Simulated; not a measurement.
**The vanadium atom (quartet): density functionals in def2-SVP**

Aim: run the vanadium atom (quartet) with a set of functionals in one basis and compare levels, spin and time.

The runs use an electronic-structure code, Gaussian basis; def2-SVP, all electrons in the functionals, frozen cores in the correlation of double hybrids and RPA.

The runs, in order: SPW92, PBE, BLYP, revPBE, r2SCAN, B97M-V, PBE0, B3LYP, r2SCANh, r2SCAN0, BHLYP, CAM-B3LYP, wB97X-V, wB97M-V, HSE06, B2PLYP, PBE-QIDH, RPA-PBE.

4 further runs of the same task are left out: 4 for a known fault of the program.

## 1. The atom

A free atom, in its lowest state of this spin that the program finds.

1 atom, charge 0, spin multiplicity 4.

No dispersion term is added; B97M-V, wB97X-V, wB97M-V hold VV10 nonlocal correlation. B3LYP takes the VWN-RPA correlation. HSE06 is the plane-wave form.

## 2. SPW92 (unrestricted)

in.yaml

```yaml
crystal:
  periodic: [false, false, false]
  atoms:
    - {symbol: V, position_ang: [0.000000, 0.000000, 0.000000]}
basis:
  gaussian: {orbitals: def2-SVP}
magnetization: {spin_polarized: true, initial_magnetization: 3}
hamiltonian: {xc: {name: SPW92}}
```

The run is started by

```sh
$ dft run in.yaml --threads 1 --pin off --events-out ev --progress --plain --max-ram 2393MiB
```

What it wrote:

```text
Functional definition: SPW92
  name "SPW92"
  cite "Dirac, Proc. Camb. Phil. Soc. 26, 376 (1930) doi:10.1017/S0305004100016108"
  cite "Slater, Phys. Rev. 81, 385 (1951) doi:10.1103/PhysRev.81.385"
  cite "Perdew & Wang, Phys. Rev. B 45, 13244 (1992) doi:10.1103/PhysRevB.45.13244"
  exchange = slater_x
  correlation = pw_c
358 factors; their error is unknown
mean field evaluation 1: about -25604.2876 eV, gradient 4.6e1 eV
mean field evaluation 2: about -25549.8297 eV, gradient 7.0e1 eV
mean field evaluation 4: about -25619.0105 eV, gradient 1.9e1 eV
mean field evaluation 8: about -25621.4038 eV, gradient 5.1e0 eV
mean field evaluation 16: about -25621.7235 eV, gradient 8.1e-2 eV
mean field evaluation 32: about -25621.7256 eV, gradient 1.8e-3 eV
mean field evaluation 64: about -25621.7255 eV, gradient 6.7e-2 eV
mean field evaluation 96: about -25621.7255 eV, gradient 1.7e-2 eV
mean field evaluation 128: about -25621.7232 eV, gradient 1.1e-6 eV
mean field evaluation 160: about -25619.3052 eV, gradient 1.2e1 eV
mean field evaluation 192: about -25621.6352 eV, gradient 3.0e0 eV
mean field evaluation 224: about -25621.7048 eV, gradient 1.3e0 eV
mean field evaluation 256: about -25620.7921 eV, gradient 3.5e-1 eV
mean field evaluation 288: about -25621.7210 eV, gradient 2.2e-1 eV
mean field evaluation 320: about -25621.7256 eV, gradient 7.5e-4 eV
mean field -25621.72556394 eV, -941.5810474454 hartree, gradient 1.6e-6 eV, S^2 4.149384; 11 other end points of the search recorded, 0 dependent functions left out
reference -25621.72559184 eV, -941.5810484708 hartree; 13, 10 occupied and 18, 21 virtual orbitals, 358 factors
Total energy: -25621.72559184 eV, -941.5810484708 hartree
```

Run time: 6.5 s. Hardware: 1 thread of Intel Xeon Platinum 8375C at 2.90GHz, shared host.

From the report: ⟨S²⟩ of the determinant 4.149 (pure quartet: 3.75).

## 3. PBE (unrestricted)

in.yaml: that of step 2 with these lines changed.

```diff
@@ -7,2 +7,3 @@
 magnetization: {spin_polarized: true, initial_magnetization: 3}
-hamiltonian: {xc: {name: SPW92}}
+hamiltonian: {xc: {name: PBE}}
+output: {orbitals: {seedname: orbitals}}
```

Same command.

What it wrote (excerpt; [...] marks lines left out):

```text
Functional definition: PBE
  name "PBE"
  cite "Perdew, Burke & Ernzerhof, Phys. Rev. Lett. 77, 3865 (1996) doi:10.1103/PhysRevLett.77.3865"
  parent pbe
[...]
358 factors; their error is unknown
[...]
mean field -25674.40208856 eV, -943.5168740198 hartree, gradient 7.5e-6 eV, S^2 4.120984; 5 other end points of the search recorded, 0 dependent functions left out
reference -25674.40212021 eV, -943.5168751829 hartree; 13, 10 occupied and 18, 21 virtual orbitals, 358 factors
Total energy: -25674.40212021 eV, -943.5168751829 hartree
```

Run time: 9 s. Hardware: 1 thread of Intel Xeon Platinum 8375C at 2.90GHz, shared host.

From the report: ⟨S²⟩ of the determinant 4.121 (pure quartet: 3.75).

## 4. BLYP (unrestricted)

in.yaml: that of step 3 with these lines changed.

```diff
@@ -7,3 +7,2 @@
 magnetization: {spin_polarized: true, initial_magnetization: 3}
-hamiltonian: {xc: {name: PBE}}
-output: {orbitals: {seedname: orbitals}}
+hamiltonian: {xc: {name: BLYP}}
```

Same command.

What it wrote (excerpt; [...] marks lines left out):

```text
Functional definition: BLYP
  name "BLYP"
  cite "Becke, Phys. Rev. A 38, 3098 (1988) doi:10.1103/PhysRevA.38.3098"
  cite "Lee, Yang & Parr, Phys. Rev. B 37, 785 (1988) doi:10.1103/PhysRevB.37.785"
[...]
358 factors; their error is unknown
[...]
mean field -25681.83054812 eV, -943.7898648733 hartree, gradient 1.3e-6 eV, S^2 4.055724; 15 other end points of the search recorded, 0 dependent functions left out
reference -25681.83074716 eV, -943.7898721879 hartree; 13, 10 occupied and 18, 21 virtual orbitals, 358 factors
Total energy: -25681.83074716 eV, -943.7898721879 hartree
```

Run time: 14 s. Hardware: 1 thread of Intel Xeon Platinum 8375C at 2.90GHz, shared host.

From the report: ⟨S²⟩ of the determinant 4.056 (pure quartet: 3.75).

## 5. revPBE (unrestricted)

in.yaml: that of step 4 with these lines changed.

```diff
@@ -7,2 +7,2 @@
 magnetization: {spin_polarized: true, initial_magnetization: 3}
-hamiltonian: {xc: {name: BLYP}}
+hamiltonian: {xc: {name: revPBE}}
```

Launched as before.

What it wrote (excerpt; [...] marks lines left out):

```text
Functional definition: revPBE
  name "revPBE"
  cite "Zhang & Yang, Phys. Rev. Lett. 80, 890 (1998) doi:10.1103/PhysRevLett.80.890"
  cite "Perdew, Burke & Ernzerhof, Phys. Rev. Lett. 77, 3865 (1996) doi:10.1103/PhysRevLett.77.3865"
[...]
358 factors; their error is unknown
[...]
mean field -25678.04635025 eV, -943.6507981667 hartree, gradient 5.1e-6 eV, S^2 4.145866; 6 other end points of the search recorded, 0 dependent functions left out
reference -25678.04638930 eV, -943.6507996018 hartree; 13, 10 occupied and 18, 21 virtual orbitals, 358 factors
Total energy: -25678.04638930 eV, -943.6507996018 hartree
```

It took 7.5 s on 1 thread of Intel Xeon Platinum 8375C at 2.90GHz, shared host.

From the report: ⟨S²⟩ of the determinant 4.146 (pure quartet: 3.75).

## 6. r2SCAN (unrestricted)

in.yaml: that of step 5 with these lines changed.

```diff
@@ -7,2 +7,2 @@
 magnetization: {spin_polarized: true, initial_magnetization: 3}
-hamiltonian: {xc: {name: revPBE}}
+hamiltonian: {xc: {name: r2SCAN}}
```

The command is unchanged.

What it wrote (excerpt; [...] marks lines left out):

```text
Functional definition: r2SCAN
  name "r2SCAN"
  cite "Furness, Kaplan, Ning, Perdew & Sun, J. Phys. Chem. Lett. 11, 8208 (2020) doi:10.1021/acs.jpclett.0c02405"
  cite "Furness, Kaplan, Ning, Perdew & Sun, J. Phys. Chem. Lett. 11, 9248 (2020) doi:10.1021/acs.jpclett.0c03077"
  parent r2scan
[...]
358 factors; their error is unknown
[...]
mean field -25680.11416302 eV, -943.7267888843 hartree, gradient 7.4e-6 eV, S^2 4.055686; 3 other end points of the search recorded, 0 dependent functions left out
reference -25680.11419341 eV, -943.7267900013 hartree; 13, 10 occupied and 18, 21 virtual orbitals, 358 factors
Total energy: -25680.11419341 eV, -943.7267900013 hartree
```

Run time: 13 s. Hardware: 1 thread of Intel Xeon Platinum 8375C at 2.90GHz, shared host.

From the report: ⟨S²⟩ of the determinant 4.056 (pure quartet: 3.75).

## 7. B97M-V (unrestricted)

in.yaml: that of step 6 with these lines changed.

```diff
@@ -7,2 +7,2 @@
 magnetization: {spin_polarized: true, initial_magnetization: 3}
-hamiltonian: {xc: {name: r2SCAN}}
+hamiltonian: {xc: {name: B97M-V}}
```

Same command.

What it wrote (excerpt; [...] marks lines left out):

```text
Functional definition: B97M-V
  name "B97M-V"
  cite "Mardirossian & Head-Gordon, J. Chem. Phys. 142, 074111 (2015) doi:10.1063/1.4907719"
  cite "Becke, J. Chem. Phys. 107, 8554 (1997) doi:10.1063/1.475007"
  cite "Vydrov & Van Voorhis, J. Chem. Phys. 133, 244103 (2010) doi:10.1063/1.3521275"
  # Of w^i u^j: cxij and so on, Table III.
[...]
  gx(w, u) = cx00 + cx01*u + cx02*u^2 + (cx10 + cx11*u)*w
  gss(w, u) = css00 + css02*u^2 + css10*w + (css32*w^3 + css42*w^4)*u^2
  gos(w, u) = cos00 + cos01*u + cos03*u^3 + cos10*w + cos32*w^3*u^2
[...]
      + integral(e_c_pw_mod_opposite_spin*gos(b97_w_opposite, b97_u_opposite)) + vv10(b, c)
358 factors; their error is unknown
[...]
mean field -25674.76743348 eV, -943.5303001979 hartree, gradient 4.6e-6 eV, S^2 3.853423; 8 other end points of the search recorded, 0 dependent functions left out
reference -25674.76747935 eV, -943.5303018836 hartree; 13, 10 occupied and 18, 21 virtual orbitals, 358 factors
Total energy: -25674.76747935 eV, -943.5303018836 hartree
```

Run time: 19 s. Hardware: 1 thread of Intel Xeon Platinum 8375C at 2.90GHz, shared host.

From the report: ⟨S²⟩ of the determinant 3.853 (pure quartet: 3.75).

## 8. PBE0 (unrestricted)

in.yaml: that of step 7 with these lines changed.

```diff
@@ -7,2 +7,3 @@
 magnetization: {spin_polarized: true, initial_magnetization: 3}
-hamiltonian: {xc: {name: B97M-V}}
+hamiltonian: {xc: {name: PBE0}}
+output: {orbitals: {seedname: orbitals}}
```

Same command.

What it wrote (excerpt; [...] marks lines left out):

```text
Functional definition: PBE0
  name "PBE0"
  cite "Adamo & Barone, J. Chem. Phys. 110, 6158 (1999) doi:10.1063/1.478522"
  cite "Perdew, Burke & Ernzerhof, Phys. Rev. Lett. 77, 3865 (1996) doi:10.1103/PhysRevLett.77.3865"
  parent pbe
[...]
233 factors; integrals over basis functions are off by at most 1.5e-4 eV
[...]
mean field -25675.42124550 eV, -943.5543273467 hartree, gradient 3.0e-6 eV, S^2 3.848829; 10 other end points of the search recorded, 0 dependent functions left out
reference -25675.42126942 eV, -943.5543282257 hartree; 13, 10 occupied and 18, 21 virtual orbitals, 233 factors
Total energy: -25675.42126942 eV, -943.5543282257 hartree
```

Wall time 3.5 s (1 thread of Intel Xeon Platinum 8375C at 2.90GHz, shared host).

From the report: ⟨S²⟩ of the determinant 3.849 (pure quartet: 3.75).

## 9. B3LYP (unrestricted)

in.yaml: that of step 8 with these lines changed.

```diff
@@ -7,3 +7,2 @@
 magnetization: {spin_polarized: true, initial_magnetization: 3}
-hamiltonian: {xc: {name: PBE0}}
-output: {orbitals: {seedname: orbitals}}
+hamiltonian: {xc: {name: B3LYP}}
```

The command is unchanged.

What it wrote (excerpt; [...] marks lines left out):

```text
Functional definition: B3LYP
  name "B3LYP"
  cite "Stephens, Devlin, Chabalowski & Frisch, J. Phys. Chem. 98, 11623 (1994) doi:10.1021/j100096a001"
  cite "Becke, Phys. Rev. A 38, 3098 (1988) doi:10.1103/PhysRevA.38.3098"
  cite "Lee, Yang & Parr, Phys. Rev. B 37, 785 (1988) doi:10.1103/PhysRevB.37.785"
  cite "Vosko, Wilk & Nusair, Can. J. Phys. 58, 1200 (1980) doi:10.1139/p80-159"
[...]
233 factors; integrals over basis functions are off by at most 1.5e-4 eV
[...]
mean field -25681.71998650 eV, -943.7858018090 hartree, gradient 2.5e-6 eV, S^2 3.847795; 11 other end points of the search recorded, 0 dependent functions left out
reference -25681.72013923 eV, -943.7858074216 hartree; 13, 10 occupied and 18, 21 virtual orbitals, 233 factors
Total energy: -25681.72013923 eV, -943.7858074216 hartree
```

It took 4.6 s on 1 thread of Intel Xeon Platinum 8375C at 2.90GHz, shared host.

From the report: ⟨S²⟩ of the determinant 3.848 (pure quartet: 3.75).

## 10. r2SCANh (unrestricted)

in.yaml: that of step 9 with these lines changed.

```diff
@@ -7,2 +7,2 @@
 magnetization: {spin_polarized: true, initial_magnetization: 3}
-hamiltonian: {xc: {name: B3LYP}}
+hamiltonian: {xc: {name: r2SCANh}}
```

Same command.

What it wrote (excerpt; [...] marks lines left out):

```text
Functional definition: r2SCANh
  name "r2SCANh"
  cite "Bursch, Neugebauer, Ehlert & Grimme, J. Chem. Phys. 156, 134105 (2022) doi:10.1063/5.0086040"
  cite "Furness, Kaplan, Ning, Perdew & Sun, J. Phys. Chem. Lett. 11, 8208 (2020) doi:10.1021/acs.jpclett.0c02405"
  cite "Furness, Kaplan, Ning, Perdew & Sun, J. Phys. Chem. Lett. 11, 9248 (2020) doi:10.1021/acs.jpclett.0c03077"
  parent r2scan
[...]
233 factors; integrals over basis functions are off by at most 1.5e-4 eV
[...]
mean field -25680.00341121 eV, -943.7227188306 hartree, gradient 1.4e-6 eV, S^2 3.958626; 12 other end points of the search recorded, 0 dependent functions left out
reference -25680.00343876 eV, -943.7227198431 hartree; 13, 10 occupied and 18, 21 virtual orbitals, 233 factors
Total energy: -25680.00343876 eV, -943.7227198431 hartree
```

It took 20 s on 1 thread of Intel Xeon Platinum 8375C at 2.90GHz, shared host.

From the report: ⟨S²⟩ of the determinant 3.959 (pure quartet: 3.75).

## 11. r2SCAN0 (unrestricted)

in.yaml: that of step 10 with these lines changed.

```diff
@@ -7,2 +7,2 @@
 magnetization: {spin_polarized: true, initial_magnetization: 3}
-hamiltonian: {xc: {name: r2SCANh}}
+hamiltonian: {xc: {name: r2SCAN0}}
```

The command is unchanged.

What it wrote (excerpt; [...] marks lines left out):

```text
Functional definition: r2SCAN0
  name "r2SCAN0"
  cite "Bursch, Neugebauer, Ehlert & Grimme, J. Chem. Phys. 156, 134105 (2022) doi:10.1063/5.0086040"
  cite "Furness, Kaplan, Ning, Perdew & Sun, J. Phys. Chem. Lett. 11, 8208 (2020) doi:10.1021/acs.jpclett.0c02405"
  cite "Furness, Kaplan, Ning, Perdew & Sun, J. Phys. Chem. Lett. 11, 9248 (2020) doi:10.1021/acs.jpclett.0c03077"
  parent r2scan
[...]
233 factors; integrals over basis functions are off by at most 1.5e-4 eV
[...]
mean field -25679.86783347 eV, -943.7177364405 hartree, gradient 1.7e-6 eV, S^2 3.778862; 8 other end points of the search recorded, 0 dependent functions left out
reference -25679.86785681 eV, -943.7177372983 hartree; 13, 10 occupied and 18, 21 virtual orbitals, 233 factors
Total energy: -25679.86785681 eV, -943.7177372983 hartree
```

Run time: 15 s. Hardware: 1 thread of Intel Xeon Platinum 8375C at 2.90GHz, shared host.

From the report: ⟨S²⟩ of the determinant 3.779 (pure quartet: 3.75).

(Part 1 of 2 ends here.)
